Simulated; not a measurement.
# Ta3Ru (Fm-3m): further runs

One crystal, Ta3Ru, is run at these levels: LDA; tasks: single point, equation of state.

All numbers are computed with an electronic-structure code; they aren't measurements. Logs are shortened: lines on timing, memory, paths and dates and some standing lists are left out, and cuts for length are marked.

### Step 1. Starting point

It takes space group Fm-3m (No. 225, cubic). Conventional cell: a = 6.437 Å, b = 6.437 Å, c = 6.437 Å, α = 90.00°, β = 90.00°, γ = 90.00°. Ta (site symmetry m-3m) is surrounded by 8 Ta at 2.79 Å. Around Ta (site symmetry -43m) lie 4 Ta at 2.79 Å and 4 Ru at 2.79 Å. Ru (site symmetry m-3m) has 8 Ta at 2.79 Å as nearest neighbours.

The cell comes from a database or a generator and needn't be the stable form of this composition.

### Step 2. Single point, LDA, 15.67 Å³/atom (volume scaled by 0.94)

input.yaml reads:

```yaml
crystal:
  lattice:
    - [0.0, 3.152588857, 3.152588857]
    - [3.152588857, 0.0, 3.152588857]
    - [3.152588857, 3.152588857, 0.0]
  atoms:
    - { symbol: Ta, position: [0.5, 0.5, 0.5] }
    - { symbol: Ta, position: [0.75, 0.75, 0.75] }
    - { symbol: Ta, position: [0.25, 0.25, 0.25] }
    - { symbol: Ru, position: [0.0, 0.0, 0.0] }
hamiltonian:
  xc: lda
  pseudopotentials: { kind: paw }
kpoints:
  mp_grid: { grid: [7, 7, 7] }
scf:
  occupations: { method: fermi_dirac, width: 0.05 }
output:
  forces: true
  stress: true
  eigenvalues: true
```

Potentials or basis: built-in PAW.

Run with:

```sh
> dft run input.yaml --threads 2 --pin off --max-ram 5632MiB --backend cpu --events-out ev --progress --plain --runs-dir out
```

The program printed:

```text
Warning: RAYON_NUM_THREADS=2 ignored (pool sized by the plan → 2); use --threads N
Engine: dft, aarch64-unknown-linux-gnu
Pseudopotentials: kind: paw
Pseudopotential: Ta, paw, valence charge 13, recommended cutoff 420 eV (normal), Ta.paw
Pseudopotential: Ru, paw, valence charge 16, recommended cutoff 420 eV (normal), Ru.paw
Functional definition: SPW92
  exchange = slater_x
  correlation = pw_c
Crystal: 4 atoms, lattice volume = 62.666 Å³
Basis set: ecut = 420 eV, 1243 PW (Γ)
Bands: 33, of which v1, the nominal top of the filled ones, is band 28 counted from 1 (27 counted from 0)
Symmetry: 48 space group operations
Space group: Fm-3m (ITA 225), of the structure as read, at distance tolerance 4.0e-5 Å
k-points: 20 of 343
Non-local potential: Ta, projectors of the file, l = 0: 3, l = 1: 2, l = 2: 2, l = 3: 1
Non-local potential: Ru, projectors of the file, l = 0: 3, l = 1: 2, l = 2: 2, l = 3: 1
PAW form: soft (Blöchl's): semilocal exchange-correlation on the pseudo side does not see the compensation charge
PAW frozen core: Ta, regenerated for the run's functional, and the local potential with it (the file was generated under x = pbe(κ = 0.804, μ = 0.2195149727645171), c = pbe(β = 0.06672455060314922))
PAW frozen core: Ru, regenerated for the run's functional, and the local potential with it (the file was generated under x = pbe(κ = 0.804, μ = 0.2195149727645171), c = pbe(β = 0.06672455060314922))
PAW one-centre angular grid: Ta, 590 points (default); XC on 64 Gauss nodes
PAW one-centre angular grid: Ru, 590 points (default); XC on 64 Gauss nodes
Initial density: superposition of atomic densities (neutral atoms: chi_scale 0, normalization atom), corrected by the library's trained network
Initial wavefunctions: pseudopotential atomic-orbital guess
Functional: x = slater, c = lda
SCF iter   1: F=—  HF=-34807.037619 eV  |F-HF|=—  |Δ(HF+E_count)|=         —  Δρ=1.04e-2  dr2=1.07e-1  ethr=1.77e-3  ⟨swp⟩=5.0  Hψ=2416  notcnv=0
preconditioner: auto → Kerker (q_TF=auto, 2.670 Å⁻¹)  [metal: Δε(μ)=0.100 eV  Ē_g=4.742 eV  σ=0.050 eV  W_gap=0.40  n_scr=14 (ndim 8)  ℏωp=22.5 eV  f_vac=0.000  D(μ)=1.41/eV (n_scr^D=14)]
SCF iter   2: F=—  HF=-34807.026762 eV  |F-HF|=—  |Δ(HF+E_count)|=   1.09e-2  Δρ=5.14e-3  dr2=2.50e-2  ethr=1.94e-4  ⟨swp⟩=1.4  Hψ=839  notcnv=0
SCF iter   3: F=—  HF=-34807.023073 eV  |F-HF|=—  |Δ(HF+E_count)|=   3.69e-3  Δρ=8.11e-4  dr2=4.21e-4  ethr=4.54e-5  ⟨swp⟩=2.0  Hψ=822  notcnv=0
SCF iter   4: F=—  HF=-34807.022955 eV  |F-HF|=—  |Δ(HF+E_count)|=   1.18e-4  Δρ=1.05e-4  dr2=5.40e-6  ethr=7.66e-7  ⟨swp⟩=2.0  Hψ=1013  notcnv=0
SCF iter   5: F=—  HF=-34807.022955 eV  |F-HF|=—  |Δ(HF+E_count)|=   1.06e-7  Δρ=2.75e-5  dr2=5.04e-7  ethr=9.81e-9  ⟨swp⟩=2.0  Hψ=1073  notcnv=0
SCF iter   6: F=-34807.022955 eV  HF=-34807.022955 eV  |F-HF|=2.04e-8  |Δ(HF+E_count)|=   4.07e-8  Δρ=5.70e-6  dr2=2.33e-8  ethr=1.82e-10  ⟨swp⟩=6.0  Hψ=2642  notcnv=0
SCF 1 converged in 6 iterations: F = -34807.022955 eV  dr2 = 2.33e-8
SCF converged after 6 iterations
Free energy (F): -34807.022955 eV
Harris-Foulkes:  -34807.022955 eV  (|F-HF|=2.04e-8)
Internal energy: -34807.011327 eV  (E = F + TS)
E sigma→0 (E₀):  -34807.017141 eV
Entropy (-TS):   -0.011628 eV (-2.907 meV/atom)
Fermi energy:    21.277812 eV
--- Per-component energies (eV) ---
  E_band       = -307.955464
  E_kinetic    = 1623.533165
  E_local      = -2886.893677  (includes V_loc(G=0)·N_el)
  E_nonlocal   = 412.691607
  E_hartree    = 990.118669
  E_xc         = -844.269163
  E_vxc        = -856.519657  (∫ρ·V_xc dr)
  E_paw        = -27789.767636  (= ΣΔE_a)
  E_vpaw       = -580.999168  (= ΣTr[D̂ρ^β])
  E_aug_tail   = 0.000192  (compensation charges beyond the density's cutoff)
  E_ewald      = -6313.772879
  E_core_change = 1.348393  (= ΣΔE_core)
  E_smearing   = -0.011628  (= −TS)
  E_closure    = -0.000000  (closes the sum)
  Σ components = -34807.022955   (vs F -34807.022955, Δ=0.00e0)
--- Forces (eV/Å), atoms counted from 1 ---
  atom   1  Ta     0.00000000    -0.00000000     0.00000000
  atom   2  Ta     0.00000000     0.00000000    -0.00000000
  atom   3  Ta     0.00000000     0.00000000     0.00000000
  atom   4  Ru    -0.00000000     0.00000000     0.00000000
  max |Σ_I F_I| component: 2.78e-17 eV/Å
--- Stress (GPa, compression-positive) ---
        4.818662       0.000000      -0.000000
        0.000000       4.818662       0.000000
       -0.000000       0.000000       4.818662
  P = ⅓ Tr σ = 4.8187 GPa (48.187 kbar)
--- Band table (eV; the first three rows and the last of 20) ---
  k-point 0: bands = ["-51.4014", "-46.0914", "-46.0238", "-45.3978", "-21.4727", "-21.4727", "-21.4727", "-12.8019", "-12.8019", "-12.8019", "-12.7853", "-12.7853", "-12.7853", "-11.8205", "-11.8205", "-11.8205", "12.8403", "16.0230", "16.0230", "18.4196", "18.4196", "18.4196", "19.3247", "19.3247", "19.3247", "21.0348", "21.0348", "21.0348", "22.2971", "22.2971", "26.0204", "26.0204", "26.5738"]
  k-point 1: bands = ["-51.4012", "-46.0863", "-46.0261", "-45.4013", "-21.4733", "-21.4733", "-21.4725", "-12.9187", "-12.8732", "-12.8732", "-12.7213", "-12.7213", "-12.6359", "-11.8557", "-11.8113", "-11.8113", "13.2123", "16.2653", "16.2653", "17.9322", "18.3176", "18.3176", "19.3043", "19.3640", "19.3640", "20.8639", "20.8639", "21.2838", "22.3647", "22.3647", "25.1842", "25.7984", "25.7984"]
  k-point 2: bands = ["-51.4009", "-46.0733", "-46.0326", "-45.4093", "-21.4744", "-21.4744", "-21.4717", "-12.9435", "-12.9400", "-12.9400", "-12.6710", "-12.6710", "-12.5815", "-11.8902", "-11.7904", "-11.7904", "14.2210", "16.9317", "16.9317", "17.4762", "18.2047", "18.2047", "18.6064", "19.3056", "19.3056", "20.3011", "20.3011", "21.5215", "22.6695", "22.6695", "23.0304", "24.8762", "24.8762"]
  k-point 19: bands = ["-51.4003", "-46.0479", "-46.0464", "-45.4233", "-21.4786", "-21.4742", "-21.4716", "-13.1809", "-12.9791", "-12.8302", "-12.8036", "-12.5033", "-12.4703", "-11.8746", "-11.8174", "-11.7319", "16.0775", "16.5751", "16.6561", "16.9844", "18.3162", "18.6841", "18.9873", "19.4836", "19.7592", "20.2042", "20.4448", "20.6871", "21.8191", "22.5566", "23.0538", "23.5095", "25.2250"]
```

Wall time 1.2 s (2 threads of Arm Neoverse V2, shared host); peak memory 0.33 GiB.

Results:

* Free energy: -34807.0230 eV
* Pressure: 4.8 GPa
* Band gap on the k mesh: none (metal or under the smearing width)

Caveat: the PAW data sets come from PBE, with cores solved anew for the run's functional, which leaves a small shift of forces and pressure.

### Step 3. Single point, LDA, 16.00 Å³/atom (volume scaled by 0.96)

Edit input.yaml of step 2 so:

```diff
@@ -2,5 +2,5 @@
   lattice:
-    - [0.0, 3.152588857, 3.152588857]
-    - [3.152588857, 0.0, 3.152588857]
-    - [3.152588857, 3.152588857, 0.0]
+    - [0.0, 3.1747909185, 3.1747909185]
+    - [3.1747909185, 0.0, 3.1747909185]
+    - [3.1747909185, 3.1747909185, 0.0]
   atoms:
@@ -21 +21,5 @@
   eigenvalues: true
+  write_density: true
+  write_potential: true
+  elf: true
+  volumetric_format: npy
```

Potentials or basis: built-in PAW.

Run with:

```sh
> dft run input.yaml --threads 2 --pin off --max-ram 5632MiB --backend cpu --events-out ev --progress --plain --runs-dir out
```

Wall time 1.6 s (2 threads of Arm Neoverse V2, shared host); peak memory 0.35 GiB.

Results (log left out):

| Quantity | Value |
| --- | --- |
| Free energy | -34807.0393 eV |
| Pressure | -0.8 GPa |
| Band gap on the k mesh | none (metal or under the smearing width) |

Caveat: the PAW data sets come from PBE, with cores solved anew for the run's functional, which leaves a small shift of forces and pressure.

### Step 4. Single point, LDA, 16.33 Å³/atom (volume scaled by 0.98)

Edit input.yaml of step 3 so:

```diff
@@ -2,5 +2,5 @@
   lattice:
-    - [0.0, 3.1747909185, 3.1747909185]
-    - [3.1747909185, 0.0, 3.1747909185]
-    - [3.1747909185, 3.1747909185, 0.0]
+    - [0.0, 3.1966867202, 3.1966867202]
+    - [3.1966867202, 0.0, 3.1966867202]
+    - [3.1966867202, 3.1966867202, 0.0]
   atoms:
@@ -21,5 +21 @@
   eigenvalues: true
-  write_density: true
-  write_potential: true
-  elf: true
-  volumetric_format: npy
```

Run with:

```sh
> dft run input.yaml --threads 2 --pin off --max-ram 5632MiB --backend cpu --events-out ev --progress --plain --runs-dir out
```

It took 1.2 s on 2 threads of Arm Neoverse V2, shared host; peak memory 0.34 GiB.

It converged, with:

```yaml
Free_energy: -34807.0114 eV
Pressure: -5.8 GPa
Band_gap_on_the_k_mesh: none (metal or under the smearing width)
```

Caveat: the PAW data sets come from PBE, with cores solved anew for the run's functional, which leaves a small shift of forces and pressure.

### Step 5. Single point, LDA, 16.67 Å³/atom

Edit input.yaml of step 4 so:

```diff
@@ -2,5 +2,5 @@
   lattice:
-    - [0.0, 3.1966867202, 3.1966867202]
-    - [3.1966867202, 0.0, 3.1966867202]
-    - [3.1966867202, 3.1966867202, 0.0]
+    - [0.0, 3.21828661, 3.21828661]
+    - [3.21828661, 0.0, 3.21828661]
+    - [3.21828661, 3.21828661, 0.0]
   atoms:
```

Run with:

```sh
> dft run input.yaml --threads 2 --pin off --max-ram 5632MiB --backend cpu --events-out ev --progress --plain --runs-dir out
```

Wall time 1.2 s (2 threads of Arm Neoverse V2, shared host); peak memory 0.34 GiB.

The run converged. Its results:

```
Free energy            : -34806.9440 eV
Pressure               : -10.3 GPa
Band gap on the k mesh : none (metal or under the smearing width)
```

Caveat: the PAW data sets come from PBE, with cores solved anew for the run's functional, which leaves a small shift of forces and pressure.

### Step 6. Single point, LDA, 17.00 Å³/atom (volume scaled by 1.02)

Edit input.yaml of step 5 so:

```diff
@@ -2,5 +2,5 @@
   lattice:
-    - [0.0, 3.21828661, 3.21828661]
-    - [3.21828661, 0.0, 3.21828661]
-    - [3.21828661, 3.21828661, 0.0]
+    - [0.0, 3.2396003875, 3.2396003875]
+    - [3.2396003875, 0.0, 3.2396003875]
+    - [3.2396003875, 3.2396003875, 0.0]
   atoms:
```

Potentials or basis: built-in PAW.

Run with:

```sh
> dft run input.yaml --threads 2 --pin off --max-ram 5632MiB --backend cpu --events-out ev --progress --plain --runs-dir out
```

Wall time 1.3 s (2 threads of Arm Neoverse V2, shared host); peak memory 0.34 GiB.

The run converged. Its results:

* Free energy: -34806.8410 eV
* Pressure: -14.4 GPa
* Band gap on the k mesh: none (metal or under the smearing width)

Caveat: the PAW data sets come from PBE, with cores solved anew for the run's functional, which leaves a small shift of forces and pressure.

### Step 7. Single point, LDA, 17.33 Å³/atom (volume scaled by 1.04)

Edit input.yaml of step 6 so:

```diff
@@ -2,5 +2,5 @@
   lattice:
-    - [0.0, 3.2396003875, 3.2396003875]
-    - [3.2396003875, 0.0, 3.2396003875]
-    - [3.2396003875, 3.2396003875, 0.0]
+    - [0.0, 3.2606373431, 3.2606373431]
+    - [3.2606373431, 0.0, 3.2606373431]
+    - [3.2606373431, 3.2606373431, 0.0]
   atoms:
```

Run with:

```sh
> dft run input.yaml --threads 2 --pin off --max-ram 5632MiB --backend cpu --events-out ev --progress --plain --runs-dir out
```

Run time: 1.3 s. Hardware: 2 threads of Arm Neoverse V2, shared host; peak memory 0.34 GiB.

Results (log left out):

| Quantity | Value |
| --- | --- |
| Free energy | -34806.7062 eV |
| Pressure | -18.0 GPa |
| Band gap on the k mesh | none (metal or under the smearing width) |

Caveat: the PAW data sets come from PBE, with cores solved anew for the run's functional, which leaves a small shift of forces and pressure.

### Step 8. Single point, LDA, 17.67 Å³/atom (volume scaled by 1.06)

Edit input.yaml of step 7 so:

```diff
@@ -2,5 +2,5 @@
   lattice:
-    - [0.0, 3.2606373431, 3.2606373431]
-    - [3.2606373431, 0.0, 3.2606373431]
-    - [3.2606373431, 3.2606373431, 0.0]
+    - [0.0, 3.2814062938, 3.2814062938]
+    - [3.2814062938, 0.0, 3.2814062938]
+    - [3.2814062938, 3.2814062938, 0.0]
   atoms:
@@ -21 +21,5 @@
   eigenvalues: true
+  write_density: true
+  write_potential: true
+  elf: true
+  volumetric_format: npy
```

Run with:

```sh
> dft run input.yaml --threads 2 --pin off --max-ram 5632MiB --backend cpu --events-out ev --progress --plain --runs-dir out
```

Run time: 1.8 s. Hardware: 2 threads of Arm Neoverse V2, shared host; peak memory 0.35 GiB.

Results (log left out):

- Free energy: -34806.5431 eV
- Pressure: -21.2 GPa
- Band gap on the k mesh: none (metal or under the smearing width)

Caveat: the PAW data sets come from PBE, with cores solved anew for the run's functional, which leaves a small shift of forces and pressure.

### Step 9. Equation of state, LDA

Potentials or basis: built-in PAW.

This step only gathers the single runs of the series.

Results:

```
Equilibrium volume                      : 15.95 Å³/atom
Bulk modulus                            : 258 GPa
Pressure derivative of the bulk modulus : 4.3
```

Energy against volume, from the lowest point:
| volume (Å³/atom) | energy (meV/atom) |
| --- | --- |
| 15.667 | 4.09 |
| 16.000 | 0.00 |
| 16.333 | 6.97 |
| 16.666 | 23.84 |
| 17.000 | 49.58 |
| 17.333 | 83.27 |
| 17.666 | 124.07 |

Spin-orbit coupling is left out, which matters for the levels of Ta.
